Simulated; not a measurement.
# The series with 56 electrons, Ba to Md⁴⁵⁺, part 2 of 2

Aim: how levels and radii change as the nucleus grows at a fixed number of electrons, each ion in its NIST ground configuration.

The radial solver; Dirac Kohn-Sham, PBE, spin-unpolarised, spherical densities, finite nucleus; open shells fill j = l - 1/2 first. In the logs a row gives level, spin channel, occupation and eigenvalue; Etot, Ekin, Encl (electron-nucleus), Eh (Hartree) and Exc are energies, all in hartree; err is the last residual, it the number of iterations. The steps go on from the part before.

## (10) Hg²⁴⁺, [Kr] 4d10 4f10

Input:

```text
Z 80
configuration [Kr] 4d10 4f10 5s0 5p0
relativity Dirac
functional pbe,pbe
spin unpolarised
j_filling energy
nucleus finite rms 5.4648 fm
c 137.035999084
```

Log:

```text
1s1/2   1   2.0000       -3075.79320937
2s1/2   1   2.0000        -565.68423881
2p1/2   1   2.0000        -543.98211625
2p3/2   1   4.0000        -472.38211802
3s1/2   1   2.0000        -153.40458347
3p1/2   1   2.0000        -143.60236013
3p3/2   1   4.0000        -127.69605339
3d3/2   1   4.0000        -111.42794884
3d5/2   1   6.0000        -108.01637061
4s1/2   1   2.0000         -52.27874761
4p1/2   1   2.0000         -48.03959847
4p3/2   1   4.0000         -43.98121726
4d3/2   1   4.0000         -37.02121641
4d5/2   1   6.0000         -36.23252151
4f5/2   1   6.0000         -27.28216049
4f7/2   1   4.0000         -27.08994274
5s1/2   1   0.0000         -24.65611068
5p1/2   1   0.0000         -22.91820388
5p3/2   1   0.0000         -21.67462729
Etot -19408.67020060672
Ekin 22405.213996112474
Encl -47509.161161846925
Eh 6042.326770351025
Exc -347.0498052232949
err 4.434529757858688e-09
it 14
```

The top filled level is 4f7/2, -737.15 eV.

## (11) Bi²⁷⁺, [Kr] 4d10 4f10

Input:

```text
Z 83
configuration [Kr] 4d10 4f10 5s0 5p0
relativity Dirac
functional pbe,pbe
spin unpolarised
j_filling energy
nucleus finite rms 5.5211 fm
c 137.035999084
```

Log:

```text
1s1/2   1   2.0000       -3354.56800095
2s1/2   1   2.0000        -627.00151523
2p1/2   1   2.0000        -603.93010906
2p3/2   1   4.0000        -518.65066528
3s1/2   1   2.0000        -173.85413861
3p1/2   1   2.0000        -163.38286518
3p3/2   1   4.0000        -144.21680837
3d3/2   1   4.0000        -126.99076151
3d5/2   1   6.0000        -122.92151932
4s1/2   1   2.0000         -61.40314307
4p1/2   1   2.0000         -56.80945031
4p3/2   1   4.0000         -51.79672592
4d3/2   1   4.0000         -44.29350936
4d5/2   1   6.0000         -43.31776233
4f5/2   1   6.0000         -33.64446750
4f7/2   1   4.0000         -33.39548825
5s1/2   1   0.0000         -29.72803561
5p1/2   1   0.0000         -27.79343477
5p3/2   1   0.0000         -26.18691167
Etot -21241.059817626206
Ekin 24854.78993321015
Encl -52124.517602281994
Eh 6395.321432692947
Exc -366.6535812473137
err 4.022814947332029e-09
it 14
```

4f7/2 is the highest filled level (-908.74 eV).

## (12) Rn³⁰⁺, [Kr] 4d10 4f10

Input:

```text
Z 86
configuration [Kr] 4d10 4f10 5s0 5p0
relativity Dirac
functional pbe,pbe
spin unpolarised
j_filling energy
nucleus finite rms 5.6915 fm
c 137.035999084
```

Log:

```text
1s1/2   1   2.0000       -3650.21476391
2s1/2   1   2.0000        -692.94257849
2p1/2   1   2.0000        -668.46883504
2p3/2   1   4.0000        -567.32797673
3s1/2   1   2.0000        -195.99754871
3p1/2   1   2.0000        -184.83742176
3p3/2   1   4.0000        -161.85835242
3d3/2   1   4.0000        -143.65852037
3d5/2   1   6.0000        -138.83853697
4s1/2   1   2.0000         -71.34433968
4p1/2   1   2.0000         -66.38457735
4p3/2   1   4.0000         -60.23658559
4d3/2   1   4.0000         -52.18295368
4d5/2   1   6.0000         -50.98842740
4f5/2   1   6.0000         -40.59606944
4f7/2   1   4.0000         -40.27949334
5s1/2   1   0.0000         -35.27240216
5p1/2   1   0.0000         -33.13617310
5p3/2   1   0.0000         -31.09160457
Etot -23177.59093166688
Ekin 27519.176238526958
Encl -57061.56608935688
Eh 6751.481970221261
Exc -386.68305105821787
err 3.788520394545794e-09
it 14
```

The top filled level is 4f7/2, -1096.1 eV.

## (13) Ac³³⁺, [Kr] 4d10 4f10

Input:

```text
Z 89
configuration [Kr] 4d10 4f10 5s0 5p0
relativity Dirac
functional pbe,pbe
spin unpolarised
j_filling energy
nucleus finite rms 5.6697 fm
c 137.035999084
```

Log:

```text
1s1/2   1   2.0000       -3964.05681626
2s1/2   1   2.0000        -763.87737523
2p1/2   1   2.0000        -737.92901638
2p3/2   1   4.0000        -618.42112932
3s1/2   1   2.0000        -219.93274967
3p1/2   1   2.0000        -208.05429191
3p3/2   1   4.0000        -180.62368630
3d3/2   1   4.0000        -161.43407350
3d5/2   1   6.0000        -155.76135827
4s1/2   1   2.0000         -82.13373651
4p1/2   1   2.0000         -76.79362014
4p3/2   1   4.0000         -69.30075596
4d3/2   1   4.0000         -60.68969016
4d5/2   1   6.0000         -59.24122928
4f5/2   1   6.0000         -48.13268469
4f7/2   1   4.0000         -47.73643746
5s1/2   1   0.0000         -41.30294088
5p1/2   1   0.0000         -38.95899353
5p3/2   1   0.0000         -36.38908655
Etot -25223.431107087017
Ekin 30428.061972681746
Encl -62355.78727843925
Eh 7111.5068335181695
Exc -407.212634847682
err 3.580434191950507e-09
it 14
```

4f7/2 is the highest filled level (-1299.0 eV).

## (14) U³⁶⁺, [Kr] 4d10 4f10

Input:

```text
Z 92
configuration [Kr] 4d10 4f10 5s0 5p0
relativity Dirac
functional pbe,pbe
spin unpolarised
j_filling energy
nucleus finite rms 5.8571 fm
c 137.035999084
```

Log:

```text
1s1/2   1   2.0000       -4296.77845248
2s1/2   1   2.0000        -840.09951077
2p1/2   1   2.0000        -812.68914261
2p3/2   1   4.0000        -671.94292903
3s1/2   1   2.0000        -245.74288794
3p1/2   1   2.0000        -233.13575380
3p3/2   1   4.0000        -200.51892257
3d3/2   1   4.0000        -180.32318380
3d5/2   1   6.0000        -173.68624936
4s1/2   1   2.0000         -93.80050970
4p1/2   1   2.0000         -88.07094163
4p3/2   1   4.0000         -78.99111315
4d3/2   1   4.0000         -69.81556632
4d5/2   1   6.0000         -68.07433599
4f5/2   1   6.0000         -56.25159629
4f7/2   1   4.0000         -55.76229469
5s1/2   1   0.0000         -47.83313944
5p1/2   1   0.0000         -45.27691646
5p3/2   1   0.0000         -42.08054374
Etot -27382.382710024733
Ekin 33601.70337960603
Encl -68031.74712440564
Eh 7475.954265478042
Exc -428.29323070316514
err 3.3620437785878257e-09
it 14
```

The top filled level is 4f7/2, -1517.4 eV.

## (15) Am³⁹⁺, [Kr] 4d10 4f10

Input:

```text
Z 95
configuration [Kr] 4d10 4f10 5s0 5p0
relativity Dirac
functional pbe,pbe
spin unpolarised
j_filling energy
nucleus finite rms 5.9048 fm
c 137.035999084
```

Log:

```text
1s1/2   1   2.0000       -4650.19528957
2s1/2   1   2.0000        -922.11826103
2p1/2   1   2.0000        -893.20204839
2p3/2   1   4.0000        -727.90148123
3s1/2   1   2.0000        -273.56470242
3p1/2   1   2.0000        -260.20465805
3p3/2   1   4.0000        -221.55001271
3d3/2   1   4.0000        -200.33149825
3d5/2   1   6.0000        -192.60895702
4s1/2   1   2.0000        -106.39057454
4p1/2   1   2.0000        -100.25831456
4p3/2   1   4.0000         -89.31025376
4d3/2   1   4.0000         -79.56311837
4d5/2   1   6.0000         -77.48639931
4f5/2   1   6.0000         -64.95081855
4f7/2   1   4.0000         -64.35371634
5s1/2   1   0.0000         -54.88271175
5p1/2   1   0.0000         -52.10805259
5p3/2   1   0.0000         -48.16756556
Etot -29661.444323241023
Ekin 37084.117629265806
Encl -74141.09506515853
Eh 7845.558192406894
Exc -450.0250797551921
err 3.141665330413688e-09
it 14
```

The top filled level is 4f7/2, -1751.2 eV.

## (16) Cf⁴²⁺, [Kr] 4d10 4f10

Input:

```text
Z 98
configuration [Kr] 4d10 4f10 5s0 5p0
relativity Dirac
functional pbe,pbe
spin unpolarised
j_filling energy
nucleus finite rms 5.8435 fm
c 137.035999084
```

Log:

```text
1s1/2   1   2.0000       -5025.97986366
2s1/2   1   2.0000       -1010.46140385
2p1/2   1   2.0000        -979.99988385
2p3/2   1   4.0000        -786.30721645
3s1/2   1   2.0000        -303.54246403
3p1/2   1   2.0000        -289.40536948
3p3/2   1   4.0000        -243.72450039
3d3/2   1   4.0000        -221.46615561
3d5/2   1   6.0000        -212.52616957
4s1/2   1   2.0000        -119.95367722
4p1/2   1   2.0000        -113.40512743
4p3/2   1   4.0000        -100.26176364
4d3/2   1   4.0000         -89.93578793
4d5/2   1   6.0000         -87.47673010
4f5/2   1   6.0000         -74.22912415
4f7/2   1   4.0000         -73.50804809
5s1/2   1   0.0000         -62.47332006
5p1/2   1   0.0000         -59.47371682
5p3/2   1   0.0000         -54.65220873
Etot -32067.64190835401
Ekin 40921.284235296705
Encl -80737.46062493522
Eh 8221.04396617144
Exc -472.5094848869352
err 3.6470312160701352e-09
it 14
```

The top filled level is 4f7/2, -2000.3 eV.

## (17) Md⁴⁵⁺, [Kr] 4d10 4f10

Input:

```text
Z 101
configuration [Kr] 4d10 4f10 5s0 5p0
relativity Dirac
functional pbe,pbe
spin unpolarised
j_filling energy
nucleus finite rms 5.8921 fm
c 137.035999084
```

Log:

```text
1s1/2   1   2.0000       -5425.33299504
2s1/2   1   2.0000       -1105.61141572
2p1/2   1   2.0000       -1073.70276510
2p3/2   1   4.0000        -847.17465715
3s1/2   1   2.0000        -335.81196098
3p1/2   1   2.0000        -320.90543948
3p3/2   1   4.0000        -267.05193139
3d3/2   1   4.0000        -243.73616998
3d5/2   1   6.0000        -233.43582230
4s1/2   1   2.0000        -134.53833157
4p1/2   1   2.0000        -127.56883838
4p3/2   1   4.0000        -111.85023425
4d3/2   1   4.0000        -100.93794001
4d5/2   1   6.0000         -98.04529005
4f5/2   1   6.0000         -84.08598864
4f7/2   1   4.0000         -83.22326913
5s1/2   1   0.0000         -70.62661390
5p1/2   1   0.0000         -67.39861811
5p3/2   1   0.0000         -61.53699981
Etot -34607.19338214179
Ekin 45153.073617209935
Encl -87867.51581726187
Eh 8603.083800412494
Exc -495.83498250235607
err 3.3610822786101186e-09
it 14
```

4f7/2 is the highest filled level (-2264.6 eV).

## (18) What came out

What follows sums up all 2 parts.

```
  ion  E (hartree)  ε(4d3/2) (eV)  ε(4d5/2) (eV)  ε(5s1/2, empty in some) (eV)  ε(5p1/2, empty in some) (eV)  ε(5p3/2, empty in some) (eV)  <r>(4d5/2) (bohr)
   Ba   -8138.9916        -91.126        -88.512                       -33.630                       -20.165                       -18.094             0.8047
 Pr³⁺   -9240.7665        -142.55        -138.90                       -65.484                       -49.153                       -46.026             0.7271
 Sm⁶⁺  -10425.1304        -216.26        -211.35                       -116.83                       -96.847                       -91.983             0.6660
 Tb⁹⁺  -11695.6318        -302.27        -295.83                       -177.99                       -154.21                       -147.08             0.6153
Er¹²⁺  -13054.0582        -401.88        -393.58                       -249.50                       -221.69                       -211.62             0.5717
Lu¹⁵⁺  -14501.3578        -515.51        -504.98                       -331.74                       -299.70                       -285.88             0.5339
 W¹⁸⁺  -16042.0538        -662.29        -648.76                       -432.47                       -395.48                       -376.36             0.4951
Ir²¹⁺  -17676.8206        -826.35        -809.21                       -545.50                       -503.43                       -477.70             0.4615
Hg²⁴⁺  -19408.6702        -1007.4        -985.94                       -670.93                       -623.64                       -589.80             0.4320
Bi²⁷⁺  -21241.0598        -1205.3        -1178.7                       -808.94                       -756.30                       -712.58             0.4061
Rn³⁰⁺  -23177.5909        -1420.0        -1387.5                       -959.81                       -901.68                       -846.05             0.3830
Ac³³⁺  -25223.4311        -1651.5        -1612.0                       -1123.9                       -1060.1                       -990.20             0.3625
 U³⁶⁺  -27382.3827        -1899.8        -1852.4                       -1301.6                       -1232.0                       -1145.1             0.3440
Am³⁹⁺  -29661.4443        -2165.0        -2108.5                       -1493.4                       -1417.9                       -1310.7             0.3273
Cf⁴²⁺  -32067.6419        -2447.3        -2380.4                       -1700.0                       -1618.4                       -1487.2             0.3121
Md⁴⁵⁺  -34607.1934        -2746.7        -2667.9                       -1921.8                       -1834.0                       -1674.5             0.2983
```

In words: Between Ba and Md⁴⁵⁺, 4d5/2 binds 30.1 times more strongly and its mean radius falls by a factor 2.70. The order of these tabulated levels, which need not hold every outer shell, does not change along the series.

Time and hardware: 16 timed runs behind this took 0.17 to 0.21 s of wall time each (median 0.18 s), on one thread (processor not recorded).
